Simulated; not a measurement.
# SnAu3: relaxation and properties, part 2 of 3

Aim: for SnAu3, relax cell and atoms and compute bands, density of states and charges.

DFT r2SCAN, scalar-relativistic, plane waves, PAW. The steps go on from the part before.

### Step 3. Relaxing cell and atoms

File input.yaml:

```yaml
crystal:
  lattice:
    - [5.8646400915, 0.0, 0.0]
    - [-2.9323200458, 5.0789273033, 0.0]
    - [0.0, 0.0, 5.14309961]
  atoms:
    - { symbol: Sn, position: [0.33333333, 0.66666667, 0.75] }
    - { symbol: Sn, position: [0.66666667, 0.33333333, 0.25] }
    - { symbol: Au, position: [0.16524917, 0.33049834, 0.25] }
    - { symbol: Au, position: [0.66950166, 0.83475083, 0.25] }
    - { symbol: Au, position: [0.16524917, 0.83475083, 0.25] }
    - { symbol: Au, position: [0.83475083, 0.66950166, 0.75] }
    - { symbol: Au, position: [0.33049834, 0.16524917, 0.75] }
    - { symbol: Au, position: [0.83475083, 0.16524917, 0.75] }
basis:
  ecutwfc: 500
kpoints:
  mp_grid: { grid: [6, 6, 8] }
hamiltonian:
  xc: r2scan
scf:
  occupations: { method: gaussian, width: 0.1 }
output:
  forces: true
  stress: true
  eigenvalues: true
relax:
  adjacent_minimum: "off"
  f_tol: 0.005
  max_steps: 80
  cell: { stress_tol: 0.05 }
```

Launch:

```sh
> dft run input.yaml --threads 2 --pin off --max-ram 5120MiB --backend cpu --events-out ev --progress --plain --runs-dir out
```

Log:

```text
Warning: RAYON_NUM_THREADS=2 ignored (pool sized by the plan → 2); use --threads N
Engine: dft, x86_64-unknown-linux-gnu
Pseudopotentials: kind: paw
Pseudopotential: Sn, paw, valence charge 14, recommended cutoff 500 eV (meta_gga), Sn.paw
Pseudopotential: Au, paw, valence charge 19, recommended cutoff 500 eV (meta_gga), Au.paw
Functional definition: r2SCAN
  parameter k0 = 0.174
  parameter k1 = 0.065
  parameter a1 = 4.9479
  exchange = r2scan_x(k0 = k0, k1 = k1, a1 = a1)
  correlation = r2scan_c
Crystal: 8 atoms, lattice volume = 153.193 Å³
Basis set: ecut = 500 eV, 3919 PW (Γ), exchange–correlation on 180×180×160 points (64 copies of the dense FFT grid, shifted against one another)
Bands: 86, of which v1, the nominal top of the filled ones, is band 71 counted from 1 (70 counted from 0)
Symmetry: 24 space group operations
Space group: P63/mmc (ITA 194), of the structure as read, at distance tolerance 5.4e-5 Å
k-points: 35 of 288
Non-local potential: Sn, projectors of the file, l = 0: 2, l = 1: 2, l = 2: 2, l = 3: 2
Non-local potential: Au, projectors of the file, l = 0: 3, l = 1: 2, l = 2: 2, l = 3: 1
PAW form: soft (Blöchl's): semilocal exchange-correlation on the pseudo side does not see the compensation charge
PAW frozen core: Sn, regenerated for the run's functional (the file was generated under x = pbe(κ = 0.804, μ = 0.2195149727645171), c = pbe(β = 0.06672455060314922))
PAW frozen core: Au, regenerated for the run's functional (the file was generated under x = pbe(κ = 0.804, μ = 0.2195149727645171), c = pbe(β = 0.06672455060314922))
PAW one-centre angular grid: Sn, 590 points (default); XC on 249 of its mesh's 2787 points in the sphere
PAW one-centre angular grid: Au, 590 points (default); XC on 160 Gauss nodes
Initial density: superposition of atomic densities (neutral atoms: chi_scale 0, normalization atom), corrected by the library's trained network
Initial wavefunctions: pseudopotential atomic-orbital guess
Functional: x = r2scan, c = r2scan; τ floored in thin density (d = 2e-4 eV/Å³)
SCF iter   1: F=—  HF=-91058.336201 eV  |F-HF|=—  |Δ(HF+E_count)|=         —  Δρ=1.45e-2  dr2=3.91e-1  dr2_τ=3.16e-2  ethr=1.77e-3  ⟨swp⟩=5.7  Hψ=11011  notcnv=0  defer=67
preconditioner: auto → Kerker (q_TF=auto, 2.694 Å⁻¹)  [metal: Δε(μ)=0.107 eV  Ē_g=13.823 eV  σ=0.100 eV  W_gap=0.49  n_scr=46 (ndim 8)  ℏωp=29.1 eV  f_vac=0.000  D(μ)=1.96/eV (n_scr^D=8)]
SCF iter   2: F=—  HF=-91058.280353 eV  |F-HF|=—  |Δ(HF+E_count)|=   5.58e-2  Δρ=5.71e-3  dr2=6.12e-2  dr2_τ=8.31e-3  ethr=2.76e-4  ⟨swp⟩=2.1  Hψ=4537  notcnv=0  defer=268
SCF iter   3: F=—  HF=-91058.278391 eV  |F-HF|=—  |Δ(HF+E_count)|=   1.96e-3  Δρ=1.98e-3  dr2=5.56e-3  dr2_τ=2.35e-4  ethr=4.31e-5  ⟨swp⟩=2.0  Hψ=3917  notcnv=0  defer=268
SCF iter   4: F=—  HF=-91058.279917 eV  |F-HF|=—  |Δ(HF+E_count)|=   1.53e-3  Δρ=5.29e-4  dr2=3.14e-4  dr2_τ=1.70e-5  ethr=3.92e-6  ⟨swp⟩=2.0  Hψ=5228  notcnv=0  defer=268
SCF iter   5: F=—  HF=-91058.280164 eV  |F-HF|=—  |Δ(HF+E_count)|=   2.47e-4  Δρ=1.59e-4  dr2=4.82e-5  dr2_τ=1.88e-6  ethr=2.21e-7  ⟨swp⟩=2.6  Hψ=4901  notcnv=0  defer=268
SCF iter   6: F=—  HF=-91058.279988 eV  |F-HF|=—  |Δ(HF+E_count)|=   1.76e-4  Δρ=3.38e-5  dr2=1.38e-6  dr2_τ=4.79e-8  ethr=3.39e-8  ⟨swp⟩=2.0  Hψ=4388  notcnv=0  defer=268
SCF iter   7: F=—  HF=-91058.279989 eV  |F-HF|=—  |Δ(HF+E_count)|=   1.09e-6  Δρ=1.29e-5  dr2=3.37e-7  dr2_τ=1.43e-8  ethr=9.75e-10  ⟨swp⟩=2.0  Hψ=4388  notcnv=0  defer=268
SCF iter   8: F=-91058.279989 eV  HF=-91058.279989 eV  |F-HF|=2.18e-10  |Δ(HF+E_count)|=   1.71e-7  Δρ=4.68e-6  dr2=3.89e-8  dr2_τ=1.28e-9  ethr=7.04e-11  ⟨swp⟩=10.6  Hψ=14010  notcnv=0
SCF 1 converged in 8 iterations: F = -91058.279989 eV  dr2 = 3.89e-8
relax step   1: F+E_penalty+E_count = -91058.27998896 eV  Δ(F+E_penalty+E_count) = +0.000e0 eV  max|allowed force component| = 2.759e-2 eV/Å  Δτ_max = 0.0000 Å  P = -0.321 GPa  Ω = 153.193 Å³  (8 SCF iters, dr2 threshold 1.00e-7 eV, accepted)
Crystal: 8 atoms, lattice volume = 151.743 Å³
Basis set: ecut = 500 eV, 3895 PW (Γ), exchange–correlation on 180×180×160 points (64 copies of the dense FFT grid, shifted against one another)
Initial density: handed on by an earlier stage of this run
Initial wavefunctions: those handed on with the density
iter 1 solved again at ethr=3.88e-6 eV; its pass at ethr=3.10e-3 eV (dr2=5.52e-3 eV) is discarded
SCF iter   1: F=—  HF=-91058.239471 eV  |F-HF|=—  |Δ(HF+E_count)|=         —  Δρ=1.40e-3  dr2=4.91e-3  dr2_τ=4.87e-2  ethr=3.88e-6  ⟨swp⟩=2.0  Hψ=14037  notcnv=0
preconditioner: auto → Kerker (q_TF=auto, 2.698 Å⁻¹)  [metal: Δε(μ)=0.039 eV  Ē_g=13.808 eV  σ=0.100 eV  W_gap=0.21  n_scr=46 (ndim 8)  ℏωp=29.2 eV  f_vac=0.000  D(μ)=1.80/eV (n_scr^D=8)]
SCF iter   2: F=—  HF=-91058.281411 eV  |F-HF|=—  |Δ(HF+E_count)|=   4.19e-2  Δρ=5.49e-4  dr2=4.41e-4  dr2_τ=1.12e-4  ethr=3.46e-6  ⟨swp⟩=2.0  Hψ=5011  notcnv=0
SCF iter   3: F=—  HF=-91058.281304 eV  |F-HF|=—  |Δ(HF+E_count)|=   1.07e-4  Δρ=3.30e-4  dr2=2.18e-4  dr2_τ=7.91e-6  ethr=3.10e-7  ⟨swp⟩=1.4  Hψ=3027  notcnv=0
SCF iter   4: F=—  HF=-91058.281299 eV  |F-HF|=—  |Δ(HF+E_count)|=   5.03e-6  Δρ=6.29e-5  dr2=1.03e-5  dr2_τ=2.51e-7  ethr=1.54e-7  ⟨swp⟩=2.0  Hψ=4310  notcnv=0
SCF iter   5: F=—  HF=-91058.281299 eV  |F-HF|=—  |Δ(HF+E_count)|=   1.45e-8  Δρ=2.18e-5  dr2=1.62e-6  dr2_τ=7.18e-8  ethr=7.25e-9  ⟨swp⟩=2.1  Hψ=4352  notcnv=0
SCF iter   6: F=-91058.281299 eV  HF=-91058.281299 eV  |F-HF|=7.81e-8  |Δ(HF+E_count)|=   2.75e-9  Δρ=7.35e-6  dr2=1.70e-7  dr2_τ=6.29e-9  ethr=5.63e-10  ⟨swp⟩=6.1  Hψ=12061  notcnv=0
SCF 2 converged in 6 iterations: F = -91058.281299 eV  dr2 = 1.70e-7
relax step   2: F+E_penalty+E_count = -91058.28129911 eV  Δ(F+E_penalty+E_count) = -1.310e-3 eV  max|allowed force component| = 2.324e-2 eV/Å  Δτ_max = 0.0049 Å  P = +0.672 GPa  Ω = 151.743 Å³  energy of the carried Pulay correction = +5.351e-4 eV  (6 SCF iters, dr2 threshold 8.00e-7 eV, accepted)
Crystal: 8 atoms, lattice volume = 152.474 Å³
iter 1 solved again at ethr=6.35e-7 eV; its pass at ethr=3.10e-3 eV (dr2=9.01e-4 eV) is discarded
SCF iter   1: F=—  HF=-91058.276268 eV  |F-HF|=—  |Δ(HF+E_count)|=         —  Δρ=6.73e-4  dr2=1.08e-3  dr2_τ=6.90e-3  ethr=6.35e-7  ⟨swp⟩=2.0  Hψ=11374  notcnv=0
preconditioner: auto → Kerker (q_TF=auto, 2.696 Å⁻¹)  [metal: Δε(μ)=0.094 eV  Ē_g=13.772 eV  σ=0.100 eV  W_gap=0.45  n_scr=46 (ndim 8)  ℏωp=29.2 eV  f_vac=0.000  D(μ)=1.85/eV (n_scr^D=8)]
SCF iter   2: F=—  HF=-91058.283088 eV  |F-HF|=—  |Δ(HF+E_count)|=   6.82e-3  Δρ=2.22e-4  dr2=8.04e-5  dr2_τ=3.16e-5  ethr=6.35e-7  ⟨swp⟩=2.0  Hψ=5070  notcnv=0
SCF iter   3: F=—  HF=-91058.282913 eV  |F-HF|=—  |Δ(HF+E_count)|=   1.74e-4  Δρ=1.35e-4  dr2=4.11e-5  dr2_τ=1.38e-6  ethr=5.66e-8  ⟨swp⟩=1.0  Hψ=3012  notcnv=0
SCF iter   4: F=—  HF=-91058.282909 eV  |F-HF|=—  |Δ(HF+E_count)|=   4.08e-6  Δρ=2.29e-5  dr2=1.72e-6  dr2_τ=6.02e-8  ethr=2.90e-8  ⟨swp⟩=2.0  Hψ=4310  notcnv=0
SCF iter   5: F=-91058.282909 eV  HF=-91058.282909 eV  |F-HF|=7.37e-8  |Δ(HF+E_count)|=   9.17e-8  Δρ=6.64e-6  dr2=1.77e-7  dr2_τ=6.24e-9  ethr=5.63e-10  ⟨swp⟩=6.3  Hψ=12150  notcnv=0
SCF 3 converged in 5 iterations: F = -91058.282909 eV  dr2 = 1.77e-7
relax step   3: F+E_penalty+E_count = -91058.28290907 eV  Δ(F+E_penalty+E_count) = -1.610e-3 eV  max|allowed force component| = 7.145e-3 eV/Å  Δτ_max = 0.0017 Å  P = +0.111 GPa  Ω = 152.474 Å³  energy of the carried Pulay correction = +2.647e-4 eV  (5 SCF iters, dr2 threshold 8.00e-7 eV, accepted)
Crystal: 8 atoms, lattice volume = 152.526 Å³
iter 1 solved again at ethr=2.34e-7 eV; its pass at ethr=3.10e-3 eV (dr2=3.32e-4 eV) is discarded
SCF iter   1: F=—  HF=-91058.277722 eV  |F-HF|=—  |Δ(HF+E_count)|=         —  Δρ=4.43e-4  dr2=2.46e-4  dr2_τ=6.36e-3  ethr=2.34e-7  ⟨swp⟩=3.0  Hψ=12980  notcnv=0
preconditioner: auto → Kerker (q_TF=auto, 2.696 Å⁻¹)  [metal: Δε(μ)=0.087 eV  Ē_g=13.765 eV  σ=0.100 eV  W_gap=0.43  n_scr=46 (ndim 8)  ℏωp=29.2 eV  f_vac=0.000  D(μ)=1.79/eV (n_scr^D=8)]
SCF iter   2: F=—  HF=-91058.283532 eV  |F-HF|=—  |Δ(HF+E_count)|=   5.81e-3  Δρ=2.46e-4  dr2=8.41e-5  dr2_τ=2.60e-6  ethr=1.73e-7  ⟨swp⟩=2.0  Hψ=5505  notcnv=0
SCF iter   3: F=—  HF=-91058.283358 eV  |F-HF|=—  |Δ(HF+E_count)|=   1.74e-4  Δρ=1.39e-4  dr2=2.94e-5  dr2_τ=1.26e-6  ethr=5.92e-8  ⟨swp⟩=2.0  Hψ=3306  notcnv=0
SCF iter   4: F=—  HF=-91058.283367 eV  |F-HF|=—  |Δ(HF+E_count)|=   8.38e-6  Δρ=2.56e-5  dr2=1.09e-6  dr2_τ=4.16e-8  ethr=2.07e-8  ⟨swp⟩=2.0  Hψ=4408  notcnv=0
SCF iter   5: F=—  HF=-91058.283367 eV  |F-HF|=—  |Δ(HF+E_count)|=   2.45e-7  Δρ=1.14e-5  dr2=1.90e-7  dr2_τ=1.13e-8  ethr=7.67e-10  ⟨swp⟩=2.0  Hψ=4561  notcnv=0
SCF iter   6: F=-91058.283367 eV  HF=-91058.283367 eV  |F-HF|=5.09e-10  |Δ(HF+E_count)|=   3.85e-8  Δρ=5.00e-6  dr2=3.42e-8  dr2_τ=1.46e-9  ethr=7.22e-11  ⟨swp⟩=5.5  Hψ=10707  notcnv=0
SCF 4 converged in 6 iterations: F = -91058.283367 eV  dr2 = 3.42e-8
relax step   4: F+E_penalty+E_count = -91058.28336690 eV  Δ(F+E_penalty+E_count) = -4.578e-4 eV  max|allowed force component| = 2.785e-3 eV/Å  Δτ_max = 0.0012 Å  P = +0.011 GPa  Ω = 152.526 Å³  energy of the carried Pulay correction = +2.454e-4 eV  (6 SCF iters, dr2 threshold 1.03e-7 eV, accepted)
Initial wavefunctions: pseudopotential atomic-orbital guess (no wavefunctions were taken with the density)
iter 1 solved again at ethr=1.66e-8 eV; its pass at ethr=3.10e-3 eV (dr2=2.35e-5 eV) is discarded
SCF iter   1: F=—  HF=-91058.282794 eV  |F-HF|=—  |Δ(HF+E_count)|=         —  Δρ=2.31e-4  dr2=1.64e-6  dr2_τ=8.12e-7  ethr=1.66e-8  ⟨swp⟩=4.1  Hψ=19716  notcnv=0
preconditioner: auto → Kerker (q_TF=auto, 2.696 Å⁻¹)  [metal: Δε(μ)=0.079 eV  Ē_g=13.765 eV  σ=0.100 eV  W_gap=0.39  n_scr=46 (ndim 8)  ℏωp=29.2 eV  f_vac=0.000  D(μ)=1.81/eV (n_scr^D=8)]
SCF iter   2: F=—  HF=-91058.283009 eV  |F-HF|=—  |Δ(HF+E_count)|=   2.15e-4  Δρ=1.17e-4  dr2=4.04e-7  dr2_τ=7.62e-6  ethr=1.15e-9  ⟨swp⟩=2.0  Hψ=4495  notcnv=0
SCF iter   3: F=—  HF=-91058.283175 eV  |F-HF|=—  |Δ(HF+E_count)|=   1.66e-4  Δρ=4.54e-6  dr2=7.30e-9  dr2_τ=7.44e-9  ethr=2.85e-10  ⟨swp⟩=2.0  Hψ=4664  notcnv=0
SCF iter   4: F=—  HF=-91058.283176 eV  |F-HF|=—  |Δ(HF+E_count)|=   1.78e-7  Δρ=1.13e-6  dr2=1.35e-9  dr2_τ=1.79e-10  ethr=5.14e-12  ⟨swp⟩=2.0  Hψ=4744  notcnv=0
SCF iter   5: F=—  HF=-91058.283176 eV  |F-HF|=—  |Δ(HF+E_count)|=   3.22e-9  Δρ=2.49e-7  dr2=8.21e-11  dr2_τ=9.05e-12  ethr=1.00e-12  ⟨swp⟩=2.0  Hψ=4662  notcnv=0
SCF iter   6: F=-91058.283176 eV  HF=-91058.283176 eV  |F-HF|=0.00e0  |Δ(HF+E_count)|=  1.60e-10  Δρ=5.60e-8  dr2=4.69e-12  dr2_τ=9.32e-13  ethr=1.00e-12  ⟨swp⟩=5.3  Hψ=10398  notcnv=0
SCF 5 converged in 6 iterations: F = -91058.283176 eV  dr2 = 4.69e-12
relax step   5: F+E_penalty+E_count = -91058.28317553 eV  Δ(F+E_penalty+E_count) = +1.914e-4 eV  max|allowed force component| = 2.780e-3 eV/Å  Δτ_max = 0.0000 Å  P = +0.010 GPa  Ω = 152.526 Å³  stress off target by 2.59e-2 GPa  SCF on the basis re-selected at this cell (its energy is not comparable with the rows above)  (6 SCF iters)
basis re-selected at this cell: Δ(F+E_penalty+E_count) = +1.914e-4 eV, ΔP = -0.001 GPa vs the last step (what re-selecting the basis moved, of the pressure what is left beyond the Pulay correction that the steps carried, after the strain that the cell walked since its last selection, with what the two solves' SCF thresholds leave and, on support functions, any second-order correction that the steps lacked; it is no measure of the basis error at this ecutwfc). This SCF's stress stands 2.59e-2 GPa from its target on what of the cell is left free (relax.cell.stress_tol is 5.00e-2 GPa) and its largest allowed force component is 2.78e-3 eV/Å (relax.f_tol is 5.00e-3 eV/Å): within both
SCF converged after 6 iterations
Free energy (F): -91058.283176 eV
Harris-Foulkes:  -91058.283176 eV  (|F-HF|=0.00e0)
Internal energy: -91058.274119 eV  (E = F + TS)
E sigma→0 (E₀):  -91058.278647 eV
Entropy (-TS):   -0.009057 eV (-1.132 meV/atom)
Fermi energy:    17.700330 eV
--- Per-component energies (eV) ---
  E_band       = -1678.669994
  E_kinetic    = 4006.578637
  E_local      = -12709.056729  (includes V_loc(G=0)·N_el)
  E_nonlocal   = 387.986825
  E_hartree    = 5765.542756
  E_xc         = -2057.973586
  E_vxc        = -2051.293800  (∫ρ·V_xc dr)
  E_paw        = -66708.216535  (= ΣΔE_a)
  E_vpaw       = -2983.879963  (= ΣTr[D̂ρ^β])
  E_aug_tail   = 0.004227  (compensation charges beyond the density's cutoff)
  E_vtau       = 139.905171  (kinetic-family band-sum trace: ∫τ·v_τ [+ j·A + Jᵃ·Aᵃ] dr)
  E_ewald      = -19743.552413
  E_core_change = 0.412697  (= ΣΔE_core)
  E_smearing   = -0.009057  (= −TS)
  E_closure    = 0.000000  (closes the sum)
  Σ components = -91058.283176   (vs F -91058.283176, Δ=0.00e0)
--- Forces (eV/Å), atoms counted from 1 ---
  atom   1  Sn     0.00000000    -0.00000000     0.00000000
  atom   2  Sn    -0.00000000     0.00000000    -0.00000000
  atom   3  Au    -0.00000000     0.00278047    -0.00000000
  atom   4  Au    -0.00240796    -0.00139024    -0.00000000
  atom   5  Au     0.00240796    -0.00139024    -0.00000000
  atom   6  Au     0.00000000    -0.00278047     0.00000000
  atom   7  Au     0.00240796     0.00139024     0.00000000
  atom   8  Au    -0.00240796     0.00139024     0.00000000
  max |Σ_I F_I| component: 1.15e-17 eV/Å
--- Stress (GPa, compression-positive) ---
        0.002284       0.000000       0.000000
       -0.000000       0.002284      -0.000000
        0.000000      -0.000000       0.025856
  P = ⅓ Tr σ = 0.0101 GPa (0.101 kbar)
--- Band table (eV; the first three rows and the last of 35) ---
  k-point 0: bands = ["-90.0595", "-90.0560", "-90.0537", "-90.0537", "-90.0519", "-90.0519", "-40.9905", "-40.9905", "-40.9899", "-40.9828", "-40.9828", "-40.9746", "-40.9524", "-40.9418", "-40.9184", "-40.9184", "-40.9164", "-40.8772", "-40.8772", "-40.8685", "-40.8580", "-40.8580", "-40.8565", "-40.8565", "-4.7383", "-4.7283", "-4.7137", "-4.7137", "-4.6964", "-4.6964", "-4.6898", "-4.6898", "-4.6867", "-4.6867", "6.5341", "8.7432", "10.9797", "11.0091", "11.1713", "11.3664", "11.3664", "11.5445", "11.5445", "12.1981", "12.1981", "12.5453", "12.7892", "12.9344", "12.9344", "12.9414", "12.9763", "12.9763", "12.9939", "12.9939", "13.8325", "13.8325", "13.9844", "13.9844", "14.2688", "14.2688", "14.3164", "14.3164", "14.8335", "14.9720", "15.2667", "15.3923", "15.7996", "15.8820", "16.3561", "16.3561", "17.2605", "17.3282", "17.3282", "20.3608", "20.3608", "20.4213", "20.6129", "21.9276", "22.7008", "22.7008", "23.1386", "23.1386", "25.9291", "25.9291", "26.2095", "26.2095"]
  k-point 1: bands = ["-90.0594", "-90.0561", "-90.0536", "-90.0536", "-90.0520", "-90.0520", "-40.9914", "-40.9914", "-40.9896", "-40.9839", "-40.9839", "-40.9764", "-40.9479", "-40.9408", "-40.9174", "-40.9157", "-40.9157", "-40.8779", "-40.8779", "-40.8714", "-40.8580", "-40.8580", "-40.8566", "-40.8566", "-4.7376", "-4.7284", "-4.7139", "-4.7139", "-4.6984", "-4.6984", "-4.6885", "-4.6885", "-4.6863", "-4.6863", "6.6349", "8.6959", "10.9216", "10.9266", "11.3086", "11.3692", "11.3692", "11.5685", "11.5685", "12.2151", "12.2151", "12.2258", "12.4907", "12.4907", "13.0037", "13.0688", "13.0688", "13.1587", "13.4832", "13.4832", "13.8239", "13.8239", "13.9450", "13.9450", "14.1325", "14.3008", "14.3008", "14.3412", "14.3412", "14.8697", "15.2758", "15.3881", "15.8954", "15.9050", "16.2303", "16.2303", "17.2620", "17.2620", "18.2378", "19.1459", "20.2360", "20.2360", "21.5158", "21.5158", "21.5339", "22.0464", "24.5980", "24.5980", "25.6351", "25.6351", "26.7419", "26.9468"]
  k-point 2: bands = ["-90.0590", "-90.0565", "-90.0534", "-90.0534", "-90.0521", "-90.0521", "-40.9930", "-40.9930", "-40.9887", "-40.9867", "-40.9867", "-40.9797", "-40.9381", "-40.9372", "-40.9201", "-40.9086", "-40.9086", "-40.8803", "-40.8803", "-40.8797", "-40.8579", "-40.8579", "-40.8569", "-40.8569", "-4.7359", "-4.7288", "-4.7139", "-4.7139", "-4.7024", "-4.7024", "-4.6865", "-4.6865", "-4.6852", "-4.6852", "6.9261", "8.5562", "10.7044", "10.7404", "11.3882", "11.3882", "11.6243", "11.6243", "11.6652", "12.0062", "12.1473", "12.1473", "12.2151", "12.2151", "13.1858", "13.2003", "13.3244", "13.3244", "13.4355", "13.7546", "13.7546", "13.7968", "13.7968", "14.0428", "14.0428", "14.2806", "14.2806", "14.5994", "14.6040", "14.6040", "15.2936", "15.3763", "15.8580", "15.8580", "15.9379", "16.2401", "17.0341", "17.0341", "18.0614", "19.8997", "19.9471", "19.9471", "20.5133", "20.5133", "20.7866", "23.6298", "25.7680", "25.7680", "26.3532", "26.3532", "27.3462", "28.0383"]
  k-point 34: bands = ["-90.0555", "-90.0555", "-90.0550", "-90.0550", "-90.0528", "-90.0528", "-40.9839", "-40.9839", "-40.9710", "-40.9710", "-40.9602", "-40.9602", "-40.9288", "-40.9288", "-40.9125", "-40.9125", "-40.8980", "-40.8980", "-40.8962", "-40.8962", "-40.8895", "-40.8895", "-40.8659", "-40.8659", "-4.7266", "-4.7266", "-4.7069", "-4.7069", "-4.7061", "-4.7061", "-4.6801", "-4.6801", "-4.6796", "-4.6796", "8.9213", "8.9213", "10.5277", "10.5277", "11.2222", "11.2222", "11.8159", "11.8159", "12.0485", "12.0485", "12.1463", "12.1463", "12.2562", "12.2562", "12.3089", "12.3089", "12.6921", "12.6921", "13.3087", "13.3087", "13.4517", "13.4517", "13.6068", "13.6068", "13.8627", "13.8627", "14.2801", "14.2801", "14.3485", "14.3485", "14.5835", "14.5835", "14.8687", "14.8687", "14.9502", "14.9502", "19.2094", "19.2094", "19.5379", "19.5379", "21.2397", "21.2397", "24.0498", "24.0498", "25.2328", "25.2328", "25.5978", "25.5978", "25.9567", "25.9567", "26.7113", "26.7113"]
--- Relaxed structure (4 steps of the walk, 4 accepted, 1 SCFs on fresh bases) ---
  F+E_penalty+E_count = -91058.28317553 eV   max|allowed force component| = 2.780e-3 eV/Å   (the final SCF, on the basis selected at the relaxed cell)
  cell:  # Å, volume = 152.5262 Å³
    - [5.881788330358529, 2.895210957065659e-11, 3.861649063439402e-30]
    - [-2.940894165204338, 5.0937781137588685, 6.789221130429717e-19]
    - [2.4682627675994215e-33, 6.875003019940289e-19, 5.090906446109486]
  atoms:
    - { symbol: Sn, position: [0.3333333333333334, 0.6666666666666666, 0.75] }
    - { symbol: Sn, position: [0.6666666666666666, 0.33333333333333337, 0.25] }
    - { symbol: Au, position: [0.16544428716410242, 0.33088857432820484, 0.25] }
    - { symbol: Au, position: [0.6691114256717952, 0.8345557128358975, 0.25] }
    - { symbol: Au, position: [0.16544428716410242, 0.8345557128358976, 0.25] }
    - { symbol: Au, position: [0.8345557128358978, 0.6691114256717952, 0.75] }
    - { symbol: Au, position: [0.3308885743282048, 0.1654442871641024, 0.75] }
    - { symbol: Au, position: [0.8345557128358978, 0.16544428716410237, 0.75] }
```

It took 4.7 min on 2 threads of Intel Xeon at 2.50GHz (Skylake/Cascade Lake), shared host; peak memory 1.1 GiB.

Relaxation path:

```
step  E - E(step 1) (eV/cell)  largest force component (eV/Å)  pressure (GPa)  volume (Å³)
   1                   0.0000                          0.0276           -0.32       153.19
   2                  -0.0013                          0.0232            0.67       151.74
   3                  -0.0029                          0.0071            0.11       152.47
   4                  -0.0034                          0.0028            0.01       152.53
   5                  -0.0032                          0.0028            0.01       152.53
```

Step 1 is the start. Step 5 repeats the geometry before it on a plane-wave basis chosen anew for that cell, so its energy need not be comparable with the rows above.

|  | before | after | change |
| --- | --- | --- | --- |
| a (Å) | 5.865 | 5.882 | +0.3 % |
| b (Å) | 5.865 | 5.882 | +0.3 % |
| c (Å) | 5.143 | 5.091 | -1.0 % |
| volume (Å³/atom) | 19.15 | 19.07 | -0.4 % |
| shortest distance (Å) | 2.907 | 2.919 | +0.4 % |
| space group (0.01 Å) | P6_3/mmc | P6_3/mmc | same |

The run keeps the 24 symmetry operations of the start, so it could not have lowered the symmetry.

(Part 2 of 3 ends here.)
